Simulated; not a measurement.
# YN: stress in a strained cell

YN is deformed so: equal xx and yy strain of +2 %. What stress and forces result, by LAPW, PAW and all-electron datasets made for the crystal?

Method: DFT PBE, scalar-relativistic.

## (1) The structure to begin with

It takes space group Fm-3m (No. 225, cubic). The conventional cell has a = 4.877 Å, b = 4.877 Å, c = 4.877 Å, α = 90.00°, β = 90.00°, γ = 90.00°. Y (site symmetry m-3m) has 6 N at 2.44 Å as nearest neighbours. Around N (site symmetry m-3m) lie 6 Y at 2.44 Å.

As a file:

```xyz
2
Lattice="0.0000 2.4385 2.4385 2.4385 0.0000 2.4385 2.4385 2.4385 0.0000" Properties=species:S:1:pos:R:3 pbc="T T T"
Y     0.0000    0.0000    0.0000
N     2.4385    2.4385    2.4385
```

Atoms are numbered in the order of the input: Y1, N2.

## (2) After the deformation

Space group Fm-3m before, I4/mmm after.

## (3) Full-potential LAPW

Input file input.yaml:

```yaml
crystal:
  lattice:
    - [0.0, 2.48727, 2.4385]
    - [2.48727, 0.0, 2.4385]
    - [2.48727, 2.48727, 0.0]
  atoms:
    - { symbol: "Y", position: [0.0, 0.0, 0.0] }
    - { symbol: "N", position: [0.5, 0.5, 0.5] }
kpoints:
  mp_grid: { grid: [9, 9, 9] }
  band_path:
    path:
      - [0.0, 0.0, 0.0]
      - [0.0, 0.5, 0.5]
      - [0.25, 0.75, 0.5]
      - [0.0, 0.5, 0.0]
      - [0.0, 0.0, 0.0]
      - [0.5, 0.5, 0.0]
      - [0.38005, 0.61995, 0.0]
      - [-0.38005, 0.38005, 0.0]
      - [0.0, 0.0, 0.0]
    npoints: 5
scf:
  occupations: { method: fermi_dirac, width: 0.03 }
hamiltonian:
  xc: pbe
  pseudopotentials: { kind: all_electron, lapw: { basis_error: 0.0005 } }
output:
  forces: true
  stress: true
  eigenvalues: true
```

Command:

```console
dft run input.yaml --threads 1 --pin off --max-ram 3072MiB --backend cpu --events-out ev --progress --plain --runs-dir out
```

Output:

```text
LAPW: plane waves up to 8.330 Å⁻¹, error target 5.0e-4 eV per atom; small_component_spin mean_spin; N in spheres of 1.134 Å, 7 of its electrons in bands, Dirac shells []; Y in spheres of 1.304 Å, 29 of its electrons in bands, Dirac shells []
Engine: dft
Pseudopotentials: kind: all_electron
Pseudopotential: Y, LAPW, valence charge 29, Koelling and Harmon's equation, gaussian nucleus
Pseudopotential: N, LAPW, valence charge 7, Koelling and Harmon's equation, gaussian nucleus
Functional definition: PBE
  parameter kappa = 0.804
  parameter beta = 0.06672455060314922
  exchange = pbe_x(kappa = kappa, mu = beta*pi^2/3)
  correlation = pbe_c(beta = beta)
Crystal: 2 atoms, lattice volume = 30.172 Å³
Basis set: ecut = 264.3733583033072 eV, 299 PW (Γ), exchange–correlation at level 2
Bands: 22, of which v1, the nominal top of the filled ones, is band 18 counted from 1 (17 counted from 0)
Symmetry: 16 space group operations
Space group: I4/mmm (ITA 139), of the structure as read, at distance tolerance 3.1e-5 Å
k-points: 75 of 729
Non-local potential: Y, projectors of the file, none
Non-local potential: N, projectors of the file, none
Initial density: superposition of atomic densities (chi_scale 0.1, normalization cell, long waves kept (reshape's long-wave potential 0.00 eV rms))
Initial wavefunctions: plane waves of lowest kinetic energy (no species holds an atomic orbital)
Functional: x = pbe(κ = 0.804, μ = 0.2195149727645171), c = pbe(β = 0.06672455060314922)
iter 1 solved again at ethr=1.48e-2 eV; its pass at ethr=1.00e-1 eV (dr2=5.34e0 eV) is discarded
SCF iter   1: F=—  HF=-93615.232807 eV  |F-HF|=—  |Δ(HF+E_count)|=         —  Δρ=1.08e-1  dr2=5.33e0  ethr=1.48e-2  ⟨swp⟩=2.0  Hψ=10953  notcnv=0
preconditioner: auto → none  [insulator: Δε(μ)=3.087 eV  Ē_g=17.592 eV  σ=0.030 eV  W_gap=1.00  n_scr=14 (ndim 8)  ℏωp=25.3 eV  f_vac=0.000  D(μ)=0.00/eV (n_scr^D=0)  ε∞_Penn≈3.1]
SCF iter   2: F=—  HF=-93615.023694 eV  |F-HF|=—  |Δ(HF+E_count)|=   2.09e-1  Δρ=8.90e-2  dr2=3.42e0  ethr=1.48e-2  ⟨swp⟩=3.0  Hψ=4944  notcnv=0
iter 3 solved again at ethr=6.06e-4 eV; its pass at ethr=9.51e-3 eV (dr2=2.18e-1 eV) is discarded
SCF iter   3: F=—  HF=-93612.880690 eV  |F-HF|=—  |Δ(HF+E_count)|=    2.14e0  Δρ=2.17e-2  dr2=2.18e-1  ethr=6.06e-4  ⟨swp⟩=2.0  Hψ=8290  notcnv=0
SCF iter   4: F=—  HF=-93613.034653 eV  |F-HF|=—  |Δ(HF+E_count)|=         —  Δρ=3.45e-2  dr2=5.80e-1  ethr=6.06e-4  ⟨swp⟩=3.0  Hψ=5713  notcnv=0
the basis was enlarged: its passes take 173.2 KiB over the memory plan, 1 of 1 planned eigensolver slots
SCF iter   5: F=—  HF=-93612.866009 eV  |F-HF|=—  |Δ(HF+E_count)|=   1.69e-1  Δρ=1.09e-2  dr2=5.77e-2  ethr=6.06e-4  ⟨swp⟩=2.1  Hψ=4941  notcnv=0
SCF iter   6: F=—  HF=-93612.848678 eV  |F-HF|=—  |Δ(HF+E_count)|=   1.73e-2  Δρ=8.75e-4  dr2=3.74e-4  ethr=1.60e-4  ⟨swp⟩=2.0  Hψ=5260  notcnv=0
SCF iter   7: F=—  HF=-93612.848504 eV  |F-HF|=—  |Δ(HF+E_count)|=   1.74e-4  Δρ=1.69e-4  dr2=1.38e-5  ethr=1.04e-6  ⟨swp⟩=2.0  Hψ=5011  notcnv=0
SCF iter   8: F=—  HF=-93612.848495 eV  |F-HF|=—  |Δ(HF+E_count)|=   8.75e-6  Δρ=1.86e-5  dr2=1.58e-7  ethr=3.83e-8  ⟨swp⟩=2.0  Hψ=5011  notcnv=0
SCF iter   9: F=-93612.848495 eV  HF=-93612.848495 eV  |F-HF|=3.78e-10  |Δ(HF+E_count)|=   3.92e-8  Δρ=7.94e-7  dr2=2.12e-10  ethr=4.40e-10  ⟨swp⟩=2.6  Hψ=5087  notcnv=0
SCF 1 converged in 9 iterations: F = -93612.848495 eV  dr2 = 2.12e-10
NSCF: frozen V_eff on 41 k-points
SCF converged after 9 iterations
Free energy (F): -93612.848495 eV
Harris-Foulkes:  -93612.848495 eV  (|F-HF|=3.78e-10)
Internal energy: -93612.848455 eV  (E = F + TS)
E sigma→0 (E₀):  -93612.848475 eV
Entropy (-TS):   -0.000040 eV (-0.020 meV/atom)
Fermi energy:    13.303435 eV
--- Per-component energies (eV) ---
  E_band       = -4354.061616
  E_kinetic    = 96487.593674
  E_xc         = -3173.667668
  E_electrostatic = -186926.774461  (all electrons and nuclei)
  E_smearing   = -0.000040  (= −TS)
  E_closure    = 0.000000  (closes the sum)
  E_atoms      = -93596.474414  (free atoms, spherical and without spin; not in F)
  Σ components = -93612.848495   (vs F -93612.848495, Δ=0.00e0)
  Basis errors (estimates in eV, not in F): energy 1.9e-4 per atom: plane waves 1.7e-4 (9.3e-5 summed), levels above the bands 2.6e-71, relativity 4.0e-8, radial functions 1.8e-5, core shells 1.2e-12; eigenvalues (radial functions only) 6.7e-7; not estimated: angular momenta, meshes, grids; target (lapw.basis_error) 5.0e-4; muffin-tin radii N 1.134 Å, Y 1.304 Å
--- Forces (eV/Å), atoms counted from 1 ---
  atom   1  Y      0.00000000     0.00000000     0.00000000
  atom   2  N      0.00000000     0.00000000    -0.00000000
  max |Σ_I F_I| component: 3.16e-30 eV/Å
--- Stress (GPa, compression-positive) ---
       -4.547397       0.000000       0.000000
        0.000000      -4.547397       0.000000
        0.000000       0.000000      -0.346551
  P = ⅓ Tr σ = -3.1471 GPa (-31.471 kbar)
--- Band table (eV; the first three rows and the last of 75) ---
  k-point 0: bands = ["-361.6847", "-348.3037", "-266.0139", "-266.0139", "-266.0071", "-130.6297", "-130.6248", "-130.6248", "-130.6216", "-130.6147", "-27.7819", "-7.4668", "-7.4668", "-7.4487", "0.3482", "13.1299", "13.1299", "13.2101", "16.1947", "16.1947", "16.3604", "16.9783"]
  k-point 1: bands = ["-361.6847", "-348.3037", "-266.0139", "-266.0139", "-266.0071", "-130.6297", "-130.6248", "-130.6248", "-130.6216", "-130.6147", "-27.7700", "-7.5932", "-7.4775", "-7.4622", "0.5404", "12.4147", "12.7397", "12.7937", "16.3195", "16.4954", "16.5948", "17.6799"]
  k-point 2: bands = ["-361.6847", "-348.3037", "-266.0139", "-266.0139", "-266.0071", "-130.6297", "-130.6248", "-130.6248", "-130.6216", "-130.6147", "-27.7395", "-7.9070", "-7.5043", "-7.4816", "1.0170", "11.0950", "12.0006", "12.0382", "16.6127", "17.2757", "17.3148", "19.0423"]
  k-point 74: bands = ["-361.6847", "-348.3037", "-266.0139", "-266.0139", "-266.0071", "-130.6297", "-130.6248", "-130.6248", "-130.6216", "-130.6147", "-27.6408", "-8.1846", "-7.8315", "-7.7595", "0.8643", "11.6972", "12.0688", "12.4811", "14.0412", "20.2081", "20.3005", "20.3114"]
```

Wall time 17 s (1 thread of Arm Neoverse V1, shared host); peak memory 0.34 GiB.

Read from it: pressure -3.15 GPa; gap 0.15 eV, indirect from Γ to M.

## (4) PAW on the default files

Input file input.yaml:

```yaml
crystal:
  lattice:
    - [0.0, 2.48727, 2.4385]
    - [2.48727, 0.0, 2.4385]
    - [2.48727, 2.48727, 0.0]
  atoms:
    - { symbol: "Y", position: [0.0, 0.0, 0.0] }
    - { symbol: "N", position: [0.5, 0.5, 0.5] }
kpoints:
  mp_grid: { grid: [9, 9, 9] }
scf:
  occupations: { method: fermi_dirac, width: 0.03 }
hamiltonian:
  xc: pbe
  pseudopotentials: { kind: paw }
output:
  forces: true
  stress: true
  eigenvalues: true
  efg: { contact_densities: true }
```

Command:

```console
dft run input.yaml --threads 1 --pin off --max-ram 3072MiB --backend cpu --events-out ev --progress --plain --runs-dir out
```

Output:

```text
Y: output.efg is read without spin–orbit coupling, which moves field gradients at and beside such atoms by some per cent and up to a factor of two; PAW files take it under magnetization.noncollinear and magnetization.spin_orbit
Engine: dft
Pseudopotentials: kind: paw
Pseudopotential: Y, paw, valence charge 11, recommended cutoff 420 eV (normal)
Pseudopotential: N, paw, valence charge 5, recommended cutoff 420 eV (normal)
Functional definition: PBE
  parameter kappa = 0.804
  parameter beta = 0.06672455060314922
  exchange = pbe_x(kappa = kappa, mu = beta*pi^2/3)
  correlation = pbe_c(beta = beta)
Crystal: 2 atoms, lattice volume = 30.172 Å³
Basis set: ecut = 420 eV, 593 PW (Γ), exchange–correlation on 48×48×48 points (8 copies of the dense FFT grid, shifted against one another)
Bands: 12, of which v1, the nominal top of the filled ones, is band 8 counted from 1 (7 counted from 0)
Symmetry: 16 space group operations
Space group: I4/mmm (ITA 139), of the structure as read, at distance tolerance 3.1e-5 Å
k-points: 75 of 729
Non-local potential: Y, projectors of the file, l = 0: 3, l = 1: 2, l = 2: 2, l = 3: 1
Non-local potential: N, projectors of the file, l = 0: 2, l = 1: 2, l = 2: 1
PAW form: soft (Blöchl's): semilocal exchange-correlation on the pseudo side does not see the compensation charge
PAW one-centre angular grid: Y, 590 points (default); XC on 64 Gauss nodes
PAW one-centre angular grid: N, 110 points (default); XC on 64 Gauss nodes
Initial density: superposition of atomic densities (neutral atoms: chi_scale 0, normalization atom), corrected by the library's trained network
Initial wavefunctions: pseudopotential atomic-orbital guess
Functional: x = pbe(κ = 0.804, μ = 0.2195149727645171), c = pbe(β = 0.06672455060314922)
SCF iter   1: F=—  HF=-4236.068241 eV  |F-HF|=—  |Δ(HF+E_count)|=         —  Δρ=5.23e-4  dr2=4.45e-5  ethr=1.77e-3  ⟨swp⟩=5.7  Hψ=4750  notcnv=0
preconditioner: auto → none  [insulator: Δε(μ)=0.214 eV  Ē_g=16.857 eV  σ=0.030 eV  W_gap=0.94  n_scr=8 (ndim 8)  ℏωp=25.3 eV  f_vac=0.000  D(μ)=0.01/eV (n_scr^D=0)  ε∞_Penn≈3.3]
SCF iter   2: F=—  HF=-4236.068044 eV  |F-HF|=—  |Δ(HF+E_count)|=   1.96e-4  Δρ=2.28e-4  dr2=5.71e-6  ethr=2.78e-7  ⟨swp⟩=2.9  Hψ=2296  notcnv=0
SCF iter   3: F=—  HF=-4236.068060 eV  |F-HF|=—  |Δ(HF+E_count)|=   1.59e-5  Δρ=1.15e-4  dr2=1.18e-6  ethr=3.57e-8  ⟨swp⟩=2.6  Hψ=1384  notcnv=0
iter 4 did not close the SCF: its close was put off for the readings that it lacked (scf_convergence_deferred on its scf_iter line)
SCF iter   4: F=-4236.068068 eV  HF=-4236.068068 eV  |F-HF|=3.55e-9  |Δ(HF+E_count)|=   7.18e-6  Δρ=1.03e-5  dr2=2.10e-8  ethr=7.38e-9  ⟨swp⟩=2.0  Hψ=1425  notcnv=0
iter 5 did not close the SCF: its close was put off for the readings that it lacked (scf_convergence_deferred on its scf_iter line)
SCF iter   5: F=-4236.068068 eV  HF=-4236.068068 eV  |F-HF|=1.92e-9  |Δ(HF+E_count)|=   1.13e-8  Δρ=4.18e-6  dr2=3.26e-9  ethr=1.31e-10  ⟨swp⟩=2.9  Hψ=1508  notcnv=0
SCF iter   6: F=-4236.068068 eV  HF=-4236.068068 eV  |F-HF|=9.09e-13  |Δ(HF+E_count)|=  6.84e-10  Δρ=2.10e-7  dr2=7.28e-12  ethr=2.04e-11  ⟨swp⟩=1.3  Hψ=2639  notcnv=0
SCF 1 converged in 6 iterations: F = -4236.068068 eV  dr2 = 7.28e-12
SCF converged after 6 iterations
Free energy (F): -4236.068068 eV
Harris-Foulkes:  -4236.068068 eV  (|F-HF|=9.09e-13)
Internal energy: -4236.068029 eV  (E = F + TS)
E sigma→0 (E₀):  -4236.068048 eV
Entropy (-TS):   -0.000039 eV (-0.020 meV/atom)
Fermi energy:    11.677163 eV
--- Per-component energies (eV) ---
  E_band       = -57.818921
  E_kinetic    = 435.659413
  E_local      = -620.060981  (includes V_loc(G=0)·N_el)
  E_nonlocal   = 94.600898
  E_hartree    = 190.667343
  E_xc         = -235.180645
  E_vxc        = -277.773939  (∫ρ·V_xc dr)
  E_paw        = -2951.986877  (= ΣΔE_a)
  E_vpaw       = -71.579110  (= ΣTr[D̂ρ^β])
  E_aug_tail   = 0.000095  (compensation charges beyond the density's cutoff)
  E_ewald      = -1149.767275
  E_smearing   = -0.000039  (= −TS)
  E_closure    = 0.000000  (closes the sum)
  Σ components = -4236.068068   (vs F -4236.068068, Δ=0.00e0)
--- Forces (eV/Å), atoms counted from 1 ---
  atom   1  Y      0.00000000    -0.00000000     0.00000000
  atom   2  N      0.00000000     0.00000000     0.00000000
  max |Σ_I F_I| component: 6.31e-30 eV/Å
--- Stress (GPa, compression-positive) ---
       -4.578111       0.000000       0.000000
        0.000000      -4.578111      -0.000000
        0.000000       0.000000      -0.377463
  P = ⅓ Tr σ = -3.1779 GPa (-31.779 kbar)
--- PAW observables at the nuclei: V_zz in 10²¹ V/m², potentials from the cell's mean, atoms counted from 1 ---
  atom   1  Y  V_zz =    -2.858021   η = 0.0000   by run symmetry: allowed
            electrostatic potential = -5718.742889 V   contact ρ = 443891.600392 e/Å³
  atom   2  N  V_zz =    -0.617664   η = 0.0000   by run symmetry: allowed
            electrostatic potential = -520.123329 V   contact ρ = 1415.606420 e/Å³
--- Band table (eV; the first three rows and the last of 75) ---
  k-point 0: bands = ["-29.4090", "-9.0937", "-9.0937", "-9.0754", "-1.2808", "11.5024", "11.5024", "11.5829", "14.5694", "14.5694", "14.7348", "15.3468"]
  k-point 1: bands = ["-29.3970", "-9.2201", "-9.1044", "-9.0889", "-1.0885", "10.7874", "11.1127", "11.1667", "14.6937", "14.8699", "14.9691", "16.0492"]
  k-point 2: bands = ["-29.3666", "-9.5340", "-9.1311", "-9.1082", "-0.6119", "9.4677", "10.3735", "10.4111", "14.9864", "15.6497", "15.6887", "17.4124"]
  k-point 74: bands = ["-29.2678", "-9.8113", "-9.4585", "-9.3864", "-0.7643", "10.0703", "10.4419", "10.8539", "12.4154", "18.5832", "18.6701", "18.6843"]
```

Run time: 2.9 s. Hardware: 1 thread of Arm Neoverse V1, shared host; peak memory 0.34 GiB.

This run gives: pressure -3.18 GPa; gap on the k mesh 0.21 eV (an odd mesh misses the zone boundary); Vzz Y1 -2.86 (η = 0.00), N2 -0.62 (η = 0.00) (10²¹ V/m²).

(Continued in part 2 of 2.)
